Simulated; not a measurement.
**Li3Bi: a listed cell, distorted in several ways**

How do energy, forces, pressure and gap of Li3Bi change under moves of single atoms, further strains and shifts, distortions that keep the symmetry, other functionals? Each case is one self-consistent run.

Program: an electronic-structure code. Level of theory: DFT PBEsol, scalar-relativistic, plane waves, PAW. These are calculated values, not measurements.

## 1. The starting structure

The structure is cubic, space group Fm-3m (No. 225). The conventional cell has a = 6.691 Å, b = 6.691 Å, c = 6.691 Å, α = 90.00°, β = 90.00°, γ = 90.00°. Li (site symmetry -43m) has 4 Bi at 2.90 Å and 4 Li at 2.90 Å as nearest neighbours. Around Li (site symmetry m-3m) lie 8 Li at 2.90 Å. Around Bi (site symmetry m-3m) lie 8 Li at 2.90 Å.

As a file:

```cif
data_structure
_symmetry_space_group_name_H-M 'P 1'
_symmetry_Int_Tables_number 1
_cell_length_a 4.7312
_cell_length_b 4.7312
_cell_length_c 4.7312
_cell_angle_alpha 60.000
_cell_angle_beta 60.000
_cell_angle_gamma 60.000
_cell_volume 74.89
loop_
_atom_site_label
_atom_site_type_symbol
_atom_site_fract_x
_atom_site_fract_y
_atom_site_fract_z
_atom_site_occupancy
Li1 Li 0.75000 0.75000 0.75000 1
Li2 Li 0.50000 0.50000 0.50000 1
Li3 Li 0.25000 0.25000 0.25000 1
Bi1 Bi 0.00000 0.00000 0.00000 1
```

The structure comes from the Materials Project (structure only).

## 2. A change within the space group

What differs from the listed cell: strain xx, yy, zz, yz, xz, xy = +2.3, +2.3, +2.3, +0.0, +0.0, +0.0 %.

Contents of input.yaml:

```yaml
crystal:
  lattice:
    - [0.0, 3.4210709586, 3.4210709586]
    - [3.4210709586, 0.0, 3.4210709586]
    - [3.4210709586, 3.4210709586, 0.0]
  atoms:
    - { symbol: Li, position: [0.75, 0.75, 0.75] }
    - { symbol: Li, position: [0.5, 0.5, 0.5] }
    - { symbol: Li, position: [0.25, 0.25, 0.25] }
    - { symbol: Bi, position: [0.0, 0.0, 0.0] }
basis:
  ecutwfc: 420
kpoints:
  mp_grid: { grid: [10, 10, 10] }
hamiltonian:
  xc: pbesol
scf:
  occupations: { method: gaussian, width: 0.05 }
output:
  forces: true
  stress: true
  eigenvalues: true
  populations: true
```

The program printed:

```text
Warning: RAYON_NUM_THREADS=1 ignored (pool sized by the plan → 1); use --threads N
Engine: dft, aarch64-unknown-linux-gnu
Pseudopotentials: kind: paw
Pseudopotential: Li, paw, valence charge 3, recommended cutoff 420 eV (normal), Li.paw
Pseudopotential: Bi, paw, valence charge 15, recommended cutoff 420 eV (normal), Bi.paw
Functional definition: PBEsol
  exchange = pbesol_x
  correlation = pbesol_c
Crystal: 4 atoms, lattice volume = 80.079 Å³
Basis set: ecut = 420 eV, 1471 PW (Γ), exchange–correlation on 72×72×72 points (8 copies of the dense FFT grid, shifted against one another)
Bands: 16, of which v1, the nominal top of the filled ones, is band 12 counted from 1 (11 counted from 0)
Symmetry: 48 space group operations
Space group: Fm-3m (ITA 225), of the structure as read, at distance tolerance 4.3e-5 Å
k-points: 47 of 1000
Non-local potential: Li, projectors of the file, l = 0: 3, l = 1: 2, l = 2: 1
Non-local potential: Bi, projectors of the file, l = 0: 2, l = 1: 2, l = 2: 2, l = 3: 2
PAW form: soft (Blöchl's): semilocal exchange-correlation on the pseudo side does not see the compensation charge
PAW frozen core: Bi, regenerated for the run's functional, and the local potential with it (the file was generated under x = pbe(κ = 0.804, μ = 0.2195149727645171), c = pbe(β = 0.06672455060314922))
PAW one-centre angular grid: Li, 110 points (default); XC on 64 Gauss nodes
PAW one-centre angular grid: Bi, 590 points (default); XC on 64 Gauss nodes
Initial density: superposition of atomic densities (neutral atoms: chi_scale 0, normalization atom), corrected by the library's trained network
Initial wavefunctions: pseudopotential atomic-orbital guess
Functional: x = pbesol(κ = 0.804, μ = 0.12345679012345678), c = pbesol(β = 0.046)
SCF iter   1: F=—  HF=-12853.224343 eV  |F-HF|=—  |Δ(HF+E_count)|=         —  Δρ=1.94e-3  dr2=3.98e-3  ethr=1.77e-3  ⟨swp⟩=5.5  Hψ=3456  notcnv=0
preconditioner: auto → none  [insulator: Δε(μ)=0.346 eV  Ē_g=7.327 eV  σ=0.050 eV  W_gap=1.00  n_scr=14 (ndim 8)  ℏωp=11.7 eV  f_vac=0.000  D(μ)=0.00/eV (n_scr^D=0)  ε∞_Penn≈3.6]
SCF iter   2: F=—  HF=-12853.221137 eV  |F-HF|=—  |Δ(HF+E_count)|=   3.21e-3  Δρ=7.35e-4  dr2=4.72e-4  ethr=1.66e-5  ⟨swp⟩=2.7  Hψ=1624  notcnv=0
SCF iter   3: F=—  HF=-12853.220935 eV  |F-HF|=—  |Δ(HF+E_count)|=   2.01e-4  Δρ=1.76e-4  dr2=4.59e-5  ethr=1.97e-6  ⟨swp⟩=2.0  Hψ=1316  notcnv=0
SCF iter   4: F=—  HF=-12853.220974 eV  |F-HF|=—  |Δ(HF+E_count)|=   3.90e-5  Δρ=2.30e-4  dr2=1.11e-4  ethr=1.91e-7  ⟨swp⟩=2.6  Hψ=1210  notcnv=0
SCF iter   5: F=—  HF=-12853.220927 eV  |F-HF|=—  |Δ(HF+E_count)|=   4.70e-5  Δρ=8.88e-6  dr2=1.23e-7  ethr=1.91e-7  ⟨swp⟩=2.0  Hψ=1176  notcnv=0
SCF iter   6: F=-12853.220927 eV  HF=-12853.220927 eV  |F-HF|=1.87e-9  |Δ(HF+E_count)|=   6.30e-8  Δρ=2.01e-6  dr2=3.62e-9  ethr=4.17e-10  ⟨swp⟩=7.2  Hψ=3611  notcnv=0
SCF 1 converged in 6 iterations: F = -12853.220927 eV  dr2 = 3.62e-9
SCF converged after 6 iterations
Free energy (F): -12853.220927 eV
Harris-Foulkes:  -12853.220927 eV  (|F-HF|=1.87e-9)
Internal energy: -12853.220927 eV  (E = F + TS)
E sigma→0 (E₀):  -12853.220927 eV
Fermi energy:    5.591465 eV
--- Per-component energies (eV) ---
  E_band       = -396.290147
  E_kinetic    = 368.786403
  E_local      = -2102.307522  (includes V_loc(G=0)·N_el)
  E_nonlocal   = 459.945101
  E_hartree    = 692.478978
  E_xc         = -180.950900
  E_vxc        = -184.225072  (∫ρ·V_xc dr)
  E_paw        = -10569.361055  (= ΣΔE_a)
  E_vpaw       = -323.444537  (= ΣTr[D̂ρ^β])
  E_aug_tail   = -0.000412  (compensation charges beyond the density's cutoff)
  E_ewald      = -1521.901272
  E_core_change = 0.089752  (= ΣΔE_core)
  E_smearing   = -0.000000  (= −TS)
  E_closure    = -0.000000  (closes the sum)
  Σ components = -12853.220927   (vs F -12853.220927, Δ=0.00e0)
--- Forces (eV/Å), atoms counted from 1 ---
  atom   1  Li    -0.00000000     0.00000000    -0.00000000
  atom   2  Li     0.00000000    -0.00000000     0.00000000
  atom   3  Li    -0.00000000     0.00000000     0.00000000
  atom   4  Bi    -0.00000000     0.00000000    -0.00000000
  max |Σ_I F_I| component: 1.02e-16 eV/Å
--- Stress (GPa, compression-positive) ---
       -2.130736      -0.000000      -0.000000
        0.000000      -2.130736       0.000000
        0.000000       0.000000      -2.130736
  P = ⅓ Tr σ = -2.1307 GPa (-21.307 kbar)
--- Band table (eV; the first three rows and the last of 47) ---
  k-point 0: bands = ["-41.1477", "-40.3709", "-40.3656", "-16.3821", "-16.3821", "-16.3821", "-16.3635", "-16.3635", "-5.1299", "5.3985", "5.3985", "5.3985", "6.1021", "8.3183", "8.3183", "8.3183"]
  k-point 1: bands = ["-41.1476", "-40.3708", "-40.3658", "-16.3818", "-16.3818", "-16.3818", "-16.3635", "-16.3635", "-5.0954", "4.5231", "5.3116", "5.3116", "6.6374", "8.4745", "8.4745", "8.7160"]
  k-point 2: bands = ["-41.1476", "-40.3704", "-40.3661", "-16.3810", "-16.3809", "-16.3809", "-16.3634", "-16.3634", "-5.0010", "3.4313", "5.1248", "5.1248", "6.8717", "8.4491", "8.4491", "9.5641"]
  k-point 46: bands = ["-41.1474", "-40.3686", "-40.3680", "-16.3797", "-16.3776", "-16.3751", "-16.3648", "-16.3618", "-4.5680", "2.5255", "2.8767", "3.0740", "7.2691", "8.9995", "9.4722", "10.7818"]
--- Löwdin populations: 4 sites ---
  site symbol       q [e]
     0     Li      2.4350
     1     Li      2.4305
     2     Li      2.4350
     3     Bi     16.4227
  spilling = 0.011536 (of n_electrons = 24.000000)
```

Wall time 4.9 s (1 thread of an Arm CPU, shared host); peak memory 0.35 GiB.

Site by site:

```csv
atom,Löwdin electrons
Li1,2.44
Li2,2.43
Li3,2.44
Bi4,16.42
```

The Löwdin counts miss 0.28 of the 24 electrons, which the atomic orbitals do not span, so they are no charges.

## 3. A distortion that keeps the symmetry

What differs from the listed cell: strain xx, yy, zz, yz, xz, xy = +0.1, +0.1, +0.1, +0.0, +0.0, +0.0 %.

input.yaml: that of step 2 with these lines changed.

```diff
@@ -2,5 +2,5 @@
   lattice:
-    - [0.0, 3.4210709586, 3.4210709586]
-    - [3.4210709586, 0.0, 3.4210709586]
-    - [3.4210709586, 3.4210709586, 0.0]
+    - [0.0, 3.3473362224, 3.3473362224]
+    - [3.3473362224, 0.0, 3.3473362224]
+    - [3.3473362224, 3.3473362224, 0.0]
   atoms:
@@ -22,2 +22 @@
   eigenvalues: true
-  populations: true
```

The program printed:

```text
Warning: RAYON_NUM_THREADS=1 ignored (pool sized by the plan → 1); use --threads N
[... 7 set-up lines as earlier in the session ...]
Crystal: 4 atoms, lattice volume = 75.012 Å³
Basis set: ecut = 420 eV, 1459 PW (Γ), exchange–correlation on 64×64×64 points (8 copies of the dense FFT grid, shifted against one another)
Bands: 16, of which v1, the nominal top of the filled ones, is band 12 counted from 1 (11 counted from 0)
[... 1 set-up line as earlier in the session ...]
Space group: Fm-3m (ITA 225), of the structure as read, at distance tolerance 4.2e-5 Å
k-points: 47 of 1000
[... 9 set-up lines as earlier in the session ...]
SCF iter   1: F=—  HF=-12853.268379 eV  |F-HF|=—  |Δ(HF+E_count)|=         —  Δρ=2.21e-3  dr2=5.01e-3  ethr=1.77e-3  ⟨swp⟩=5.5  Hψ=3437  notcnv=0
preconditioner: auto → none  [insulator: Δε(μ)=0.362 eV  Ē_g=7.582 eV  σ=0.050 eV  W_gap=1.00  n_scr=14 (ndim 8)  ℏωp=12.1 eV  f_vac=0.000  D(μ)=0.00/eV (n_scr^D=0)  ε∞_Penn≈3.6]
SCF iter   2: F=—  HF=-12853.264777 eV  |F-HF|=—  |Δ(HF+E_count)|=   3.60e-3  Δρ=8.27e-4  dr2=5.53e-4  ethr=2.09e-5  ⟨swp⟩=2.6  Hψ=1575  notcnv=0
SCF iter   3: F=—  HF=-12853.264553 eV  |F-HF|=—  |Δ(HF+E_count)|=   2.24e-4  Δρ=1.79e-4  dr2=3.28e-5  ethr=2.31e-6  ⟨swp⟩=2.0  Hψ=1316  notcnv=0
SCF iter   4: F=—  HF=-12853.264587 eV  |F-HF|=—  |Δ(HF+E_count)|=   3.45e-5  Δρ=1.53e-4  dr2=4.83e-5  ethr=1.37e-7  ⟨swp⟩=2.6  Hψ=1208  notcnv=0
SCF iter   5: F=—  HF=-12853.264567 eV  |F-HF|=—  |Δ(HF+E_count)|=   2.01e-5  Δρ=1.17e-5  dr2=1.51e-7  ethr=1.37e-7  ⟨swp⟩=2.0  Hψ=1175  notcnv=0
SCF iter   6: F=-12853.264567 eV  HF=-12853.264567 eV  |F-HF|=1.12e-9  |Δ(HF+E_count)|=   2.88e-9  Δρ=1.75e-6  dr2=2.41e-9  ethr=4.17e-10  ⟨swp⟩=6.9  Hψ=3381  notcnv=0
SCF 1 converged in 6 iterations: F = -12853.264567 eV  dr2 = 2.41e-9
SCF converged after 6 iterations
Free energy (F): -12853.264567 eV
Harris-Foulkes:  -12853.264567 eV  (|F-HF|=1.12e-9)
Internal energy: -12853.264567 eV  (E = F + TS)
E sigma→0 (E₀):  -12853.264567 eV
Fermi energy:    6.192201 eV
--- Per-component energies (eV) ---
  E_band       = -383.445058
  E_kinetic    = 370.419281
  E_local      = -2049.196078  (includes V_loc(G=0)·N_el)
  E_nonlocal   = 459.894692
  E_hartree    = 672.027997
  E_xc         = -181.680474
  E_vxc        = -185.211048  (∫ρ·V_xc dr)
  E_paw        = -10569.393763  (= ΣΔE_a)
  E_vpaw       = -323.405871  (= ΣTr[D̂ρ^β])
  E_aug_tail   = -0.000437  (compensation charges beyond the density's cutoff)
  E_ewald      = -1555.425538
  E_core_change = 0.089752  (= ΣΔE_core)
  E_smearing   = -0.000000  (= −TS)
  E_closure    = 0.000000  (closes the sum)
  Σ components = -12853.264567   (vs F -12853.264567, Δ=0.00e0)
--- Forces (eV/Å), atoms counted from 1 ---
  atom   1  Li     0.00000000    -0.00000000    -0.00000000
  atom   2  Li     0.00000000    -0.00000000    -0.00000000
  atom   3  Li     0.00000000    -0.00000000     0.00000000
  atom   4  Bi    -0.00000000     0.00000000    -0.00000000
  max |Σ_I F_I| component: 5.55e-17 eV/Å
--- Stress (GPa, compression-positive) ---
       -0.542184       0.000000       0.000000
       -0.000000      -0.542184      -0.000000
        0.000000       0.000000      -0.542184
  P = ⅓ Tr σ = -0.5422 GPa (-5.422 kbar)
--- Band table (eV; the first three rows and the last of 47) ---
  k-point 0: bands = ["-40.4868", "-39.7234", "-39.7164", "-15.8550", "-15.8550", "-15.8550", "-15.8330", "-15.8330", "-4.7440", "5.9870", "5.9870", "5.9870", "6.9868", "8.9196", "8.9196", "8.9196"]
  k-point 1: bands = ["-40.4868", "-39.7233", "-39.7165", "-15.8546", "-15.8546", "-15.8546", "-15.8330", "-15.8330", "-4.7052", "5.1039", "5.8903", "5.8903", "7.4670", "9.0929", "9.0929", "9.3974"]
  k-point 2: bands = ["-40.4867", "-39.7228", "-39.7171", "-15.8535", "-15.8534", "-15.8534", "-15.8329", "-15.8329", "-4.5985", "3.9366", "5.6850", "5.6850", "7.6516", "9.0730", "9.0730", "10.3050"]
  k-point 46: bands = ["-40.4864", "-39.7203", "-39.7196", "-15.8517", "-15.8488", "-15.8456", "-15.8348", "-15.8308", "-4.0988", "2.9306", "3.2906", "3.4947", "7.9264", "9.7692", "10.1962", "11.5414"]
```

Run time: 3.7 s. Hardware: 1 thread of an Arm CPU, shared host; peak memory 0.35 GiB.

## 4. A distortion that keeps the symmetry

Against the listed cell: strain xx, yy, zz, yz, xz, xy = +4.0, +4.0, +4.0, +0.0, +0.0, +0.0 %.

input.yaml: that of step 3 with these lines changed.

```diff
@@ -2,5 +2,5 @@
   lattice:
-    - [0.0, 3.3473362224, 3.3473362224]
-    - [3.3473362224, 0.0, 3.3473362224]
-    - [3.3473362224, 3.3473362224, 0.0]
+    - [0.0, 3.4798847818, 3.4798847818]
+    - [3.4798847818, 0.0, 3.4798847818]
+    - [3.4798847818, 3.4798847818, 0.0]
   atoms:
```

The program printed:

```text
Warning: RAYON_NUM_THREADS=1 ignored (pool sized by the plan → 1); use --threads N
[... 7 set-up lines as earlier in the session ...]
Crystal: 4 atoms, lattice volume = 84.280 Å³
Basis set: ecut = 420 eV, 1639 PW (Γ), exchange–correlation on 72×72×72 points (8 copies of the dense FFT grid, shifted against one another)
Bands: 16, of which v1, the nominal top of the filled ones, is band 12 counted from 1 (11 counted from 0)
[... 1 set-up line as earlier in the session ...]
Space group: Fm-3m (ITA 225), of the structure as read, at distance tolerance 4.4e-5 Å
k-points: 47 of 1000
[... 9 set-up lines as earlier in the session ...]
SCF iter   1: F=—  HF=-12853.154396 eV  |F-HF|=—  |Δ(HF+E_count)|=         —  Δρ=1.66e-3  dr2=2.64e-3  ethr=1.77e-3  ⟨swp⟩=5.5  Hψ=3501  notcnv=0
preconditioner: auto → none  [insulator: Δε(μ)=0.339 eV  Ē_g=7.139 eV  σ=0.050 eV  W_gap=1.00  n_scr=14 (ndim 8)  ℏωp=11.4 eV  f_vac=0.000  D(μ)=0.00/eV (n_scr^D=0)  ε∞_Penn≈3.6]
SCF iter   2: F=—  HF=-12853.151907 eV  |F-HF|=—  |Δ(HF+E_count)|=   2.49e-3  Δρ=6.31e-4  dr2=3.15e-4  ethr=1.10e-5  ⟨swp⟩=2.9  Hψ=1718  notcnv=0
SCF iter   3: F=—  HF=-12853.151725 eV  |F-HF|=—  |Δ(HF+E_count)|=   1.81e-4  Δρ=1.32e-4  dr2=2.54e-5  ethr=1.31e-6  ⟨swp⟩=2.0  Hψ=1316  notcnv=0
SCF iter   4: F=—  HF=-12853.151736 eV  |F-HF|=—  |Δ(HF+E_count)|=   1.06e-5  Δρ=1.62e-4  dr2=5.84e-5  ethr=1.06e-7  ⟨swp⟩=2.6  Hψ=1208  notcnv=0
iter 5 did not close the SCF: its close was put off for the readings that it lacked (scf_convergence_deferred on its scf_iter line)
SCF iter   5: F=-12853.151711 eV  HF=-12853.151711 eV  |F-HF|=1.09e-8  |Δ(HF+E_count)|=   2.44e-5  Δρ=6.57e-6  dr2=1.97e-8  ethr=1.06e-7  ⟨swp⟩=2.0  Hψ=1176  notcnv=0
SCF iter   6: F=-12853.151711 eV  HF=-12853.151711 eV  |F-HF|=9.60e-10  |Δ(HF+E_count)|=   6.61e-8  Δρ=1.36e-6  dr2=1.84e-9  ethr=8.22e-11  ⟨swp⟩=3.5  Hψ=3611  notcnv=0
SCF 1 converged in 6 iterations: F = -12853.151711 eV  dr2 = 1.84e-9
SCF converged after 6 iterations
Free energy (F): -12853.151711 eV
Harris-Foulkes:  -12853.151711 eV  (|F-HF|=9.60e-10)
Internal energy: -12853.151711 eV  (E = F + TS)
E sigma→0 (E₀):  -12853.151711 eV
Fermi energy:    5.149611 eV
--- Per-component energies (eV) ---
  E_band       = -405.877950
  E_kinetic    = 367.599150
  E_local      = -2143.308378  (includes V_loc(G=0)·N_el)
  E_nonlocal   = 459.984689
  E_hartree    = 708.400625
  E_xc         = -180.408969
  E_vxc        = -183.491664  (∫ρ·V_xc dr)
  E_paw        = -10569.328653  (= ΣΔE_a)
  E_vpaw       = -323.460737  (= ΣTr[D̂ρ^β])
  E_aug_tail   = -0.000437  (compensation charges beyond the density's cutoff)
  E_ewald      = -1496.179492
  E_core_change = 0.089752  (= ΣΔE_core)
  E_smearing   = -0.000000  (= −TS)
  E_closure    = 0.000000  (closes the sum)
  Σ components = -12853.151711   (vs F -12853.151711, Δ=0.00e0)
--- Forces (eV/Å), atoms counted from 1 ---
  atom   1  Li     0.00000000    -0.00000000    -0.00000000
  atom   2  Li     0.00000000    -0.00000000    -0.00000000
  atom   3  Li     0.00000000     0.00000000     0.00000000
  atom   4  Bi    -0.00000000     0.00000000     0.00000000
  max |Σ_I F_I| component: 3.70e-17 eV/Å
--- Stress (GPa, compression-positive) ---
       -3.104724      -0.000000       0.000000
        0.000000      -3.104724      -0.000000
        0.000000      -0.000000      -3.104724
  P = ⅓ Tr σ = -3.1047 GPa (-31.047 kbar)
--- Band table (eV; the first three rows and the last of 47) ---
  k-point 0: bands = ["-41.6445", "-40.8601", "-40.8560", "-16.7758", "-16.7758", "-16.7758", "-16.7594", "-16.7594", "-5.4187", "4.9651", "4.9651", "4.9651", "5.4602", "7.8722", "7.8722", "7.8722"]
  k-point 1: bands = ["-41.6445", "-40.8600", "-40.8561", "-16.7755", "-16.7755", "-16.7755", "-16.7594", "-16.7594", "-5.3875", "4.0909", "4.8851", "4.8851", "6.0359", "8.0161", "8.0161", "8.2153"]
  k-point 2: bands = ["-41.6444", "-40.8597", "-40.8564", "-16.7749", "-16.7748", "-16.7748", "-16.7593", "-16.7593", "-5.3023", "3.0585", "4.7116", "4.7116", "6.3001", "7.9861", "7.9861", "8.9717"]
  k-point 46: bands = ["-41.6443", "-40.8583", "-40.8578", "-16.7739", "-16.7722", "-16.7702", "-16.7604", "-16.7581", "-4.9174", "2.2288", "2.5725", "2.7646", "6.7826", "8.4297", "8.9333", "10.2122"]
```

Run time: 4.2 s. Hardware: 1 thread of an Arm CPU, shared host; peak memory 0.36 GiB.

## 5. A distortion of lower symmetry

What differs from the listed cell: strain xx, yy, zz, yz, xz, xy = +2.3, +0.8, +2.3, +0.0, +0.0, +0.0 %; atoms moved by 0.06 Å root mean square, at most 0.10 Å.

Contents of input.yaml:

```yaml
crystal:
  lattice:
    - [0.0, 3.3719590744, 3.4221415174]
    - [3.4221415174, 0.0, 3.4221415174]
    - [3.4221415174, 3.3719590744, 0.0]
  atoms:
    - { symbol: Li, position: [0.7437591304, 0.7562408696, 0.7437591304] }
    - { symbol: Li, position: [0.5153473125, 0.4846526875, 0.5153473125] }
    - { symbol: Li, position: [0.2437591304, 0.2562408696, 0.2437591304] }
    - { symbol: Bi, position: [-0.0028655732, 0.0028655732, -0.0028655732] }
basis:
  ecutwfc: 420
kpoints:
  mp_grid: { grid: [10, 10, 10] }
hamiltonian:
  xc: pbesol
scf:
  occupations: { method: gaussian, width: 0.05 }
output:
  forces: true
  stress: true
  eigenvalues: true
  populations: true
```

The program printed:

```text
Warning: RAYON_NUM_THREADS=1 ignored (pool sized by the plan → 1); use --threads N
[... 7 set-up lines as earlier in the session ...]
Crystal: 4 atoms, lattice volume = 78.978 Å³
Basis set: ecut = 420 eV, 1471 PW (Γ), exchange–correlation on 72×72×72 points (8 copies of the dense FFT grid, shifted against one another)
Bands: 16, of which v1, the nominal top of the filled ones, is band 12 counted from 1 (11 counted from 0)
Symmetry: 8 space group operations
Space group: I4mm (ITA 107), of the structure as read, at distance tolerance 4.3e-5 Å
k-points: 102 of 1000 (time reversal used)
[... 9 set-up lines as earlier in the session ...]
SCF iter   1: F=—  HF=-12853.226779 eV  |F-HF|=—  |Δ(HF+E_count)|=         —  Δρ=2.00e-3  dr2=4.21e-3  ethr=1.77e-3  ⟨swp⟩=5.6  Hψ=7544  notcnv=0
preconditioner: auto → none  [insulator: Δε(μ)=0.316 eV  Ē_g=7.379 eV  σ=0.050 eV  W_gap=1.00  n_scr=14 (ndim 8)  ℏωp=11.8 eV  f_vac=0.000  D(μ)=0.00/eV (n_scr^D=0)  ε∞_Penn≈3.6]
SCF iter   2: F=—  HF=-12853.223675 eV  |F-HF|=—  |Δ(HF+E_count)|=   3.10e-3  Δρ=7.47e-4  dr2=4.54e-4  ethr=1.75e-5  ⟨swp⟩=2.8  Hψ=3582  notcnv=0
SCF iter   3: F=—  HF=-12853.223471 eV  |F-HF|=—  |Δ(HF+E_count)|=   2.04e-4  Δρ=1.55e-4  dr2=2.44e-5  ethr=1.89e-6  ⟨swp⟩=2.0  Hψ=2856  notcnv=0
SCF iter   4: F=—  HF=-12853.223477 eV  |F-HF|=—  |Δ(HF+E_count)|=   6.22e-6  Δρ=1.23e-4  dr2=3.19e-5  ethr=1.02e-7  ⟨swp⟩=2.5  Hψ=2612  notcnv=0
SCF iter   5: F=—  HF=-12853.223464 eV  |F-HF|=—  |Δ(HF+E_count)|=   1.30e-5  Δρ=1.30e-5  dr2=1.96e-7  ethr=1.02e-7  ⟨swp⟩=2.0  Hψ=2550  notcnv=0
SCF iter   6: F=-12853.223464 eV  HF=-12853.223464 eV  |F-HF|=8.06e-8  |Δ(HF+E_count)|=   1.21e-8  Δρ=7.16e-6  dr2=9.00e-8  ethr=4.17e-10  ⟨swp⟩=7.0  Hψ=7919  notcnv=0
SCF 1 converged in 6 iterations: F = -12853.223464 eV  dr2 = 9.00e-8
SCF converged after 6 iterations
Free energy (F): -12853.223464 eV
Harris-Foulkes:  -12853.223464 eV  (|F-HF|=8.06e-8)
Internal energy: -12853.223464 eV  (E = F + TS)
E sigma→0 (E₀):  -12853.223464 eV
Fermi energy:    5.704304 eV
--- Per-component energies (eV) ---
  E_band       = -393.658137
  E_kinetic    = 369.161554
  E_local      = -2092.013520  (includes V_loc(G=0)·N_el)
  E_nonlocal   = 459.939018
  E_hartree    = 688.574878
  E_xc         = -181.112450
  E_vxc        = -184.444006  (∫ρ·V_xc dr)
  E_paw        = -10569.371537  (= ΣΔE_a)
  E_vpaw       = -323.438720  (= ΣTr[D̂ρ^β])
  E_aug_tail   = -0.000401  (compensation charges beyond the density's cutoff)
  E_ewald      = -1528.490760
  E_core_change = 0.089752  (= ΣΔE_core)
  E_smearing   = -0.000000  (= −TS)
  E_closure    = -0.000000  (closes the sum)
  Σ components = -12853.223464   (vs F -12853.223464, Δ=0.00e0)
--- Forces (eV/Å), atoms counted from 1 ---
  atom   1  Li     0.00000000     0.10072882     0.00000000
  atom   2  Li     0.00000000    -0.13578126     0.00000000
  atom   3  Li    -0.00000000     0.10072882    -0.00000000
  atom   4  Bi     0.00000000    -0.06545200     0.00000000
  max |Σ_I F_I| component: 2.24e-4 eV/Å
--- Stress (GPa, compression-positive) ---
       -1.844256       0.000000       0.000000
        0.000000      -1.637741       0.000000
        0.000000       0.000000      -1.844256
  P = ⅓ Tr σ = -1.7754 GPa (-17.754 kbar)
--- Band table (eV; the first three rows and the last of 102) ---
  k-point 0: bands = ["-41.0058", "-40.2402", "-40.2346", "-16.2749", "-16.2731", "-16.2731", "-16.2552", "-16.2538", "-5.0515", "5.4998", "5.5254", "5.5254", "6.2844", "8.4223", "8.4259", "8.4259"]
  k-point 1: bands = ["-41.0058", "-40.2400", "-40.2347", "-16.2746", "-16.2727", "-16.2727", "-16.2551", "-16.2539", "-5.0161", "4.6419", "5.4251", "5.4303", "6.8061", "8.5721", "8.5886", "8.8382"]
  k-point 2: bands = ["-41.0057", "-40.2397", "-40.2351", "-16.2738", "-16.2718", "-16.2718", "-16.2550", "-16.2539", "-4.9193", "3.5350", "5.2264", "5.2458", "7.0294", "8.5069", "8.6332", "9.6751"]
  k-point 101: bands = ["-41.0056", "-40.2381", "-40.2367", "-16.2750", "-16.2654", "-16.2654", "-16.2567", "-16.2520", "-4.4598", "2.3030", "3.4246", "3.4246", "5.8725", "8.2841", "11.9303", "11.9303"]
--- Löwdin populations: 4 sites ---
  site symbol       q [e]
     0     Li      2.4321
     1     Li      2.4283
     2     Li      2.4321
     3     Bi     16.4298
  spilling = 0.011570 (of n_electrons = 24.000000)
```

Wall time 19 s (1 thread of an Arm CPU, shared host); peak memory 0.43 GiB.

Site by site:

```csv
atom,Löwdin electrons
Li1,2.43
Li2,2.43
Li3,2.43
Bi4,16.43
```

The Löwdin counts miss 0.28 of the 24 electrons, which the atomic orbitals do not span, so they are no charges.

(Part 1 of 2 ends here.)
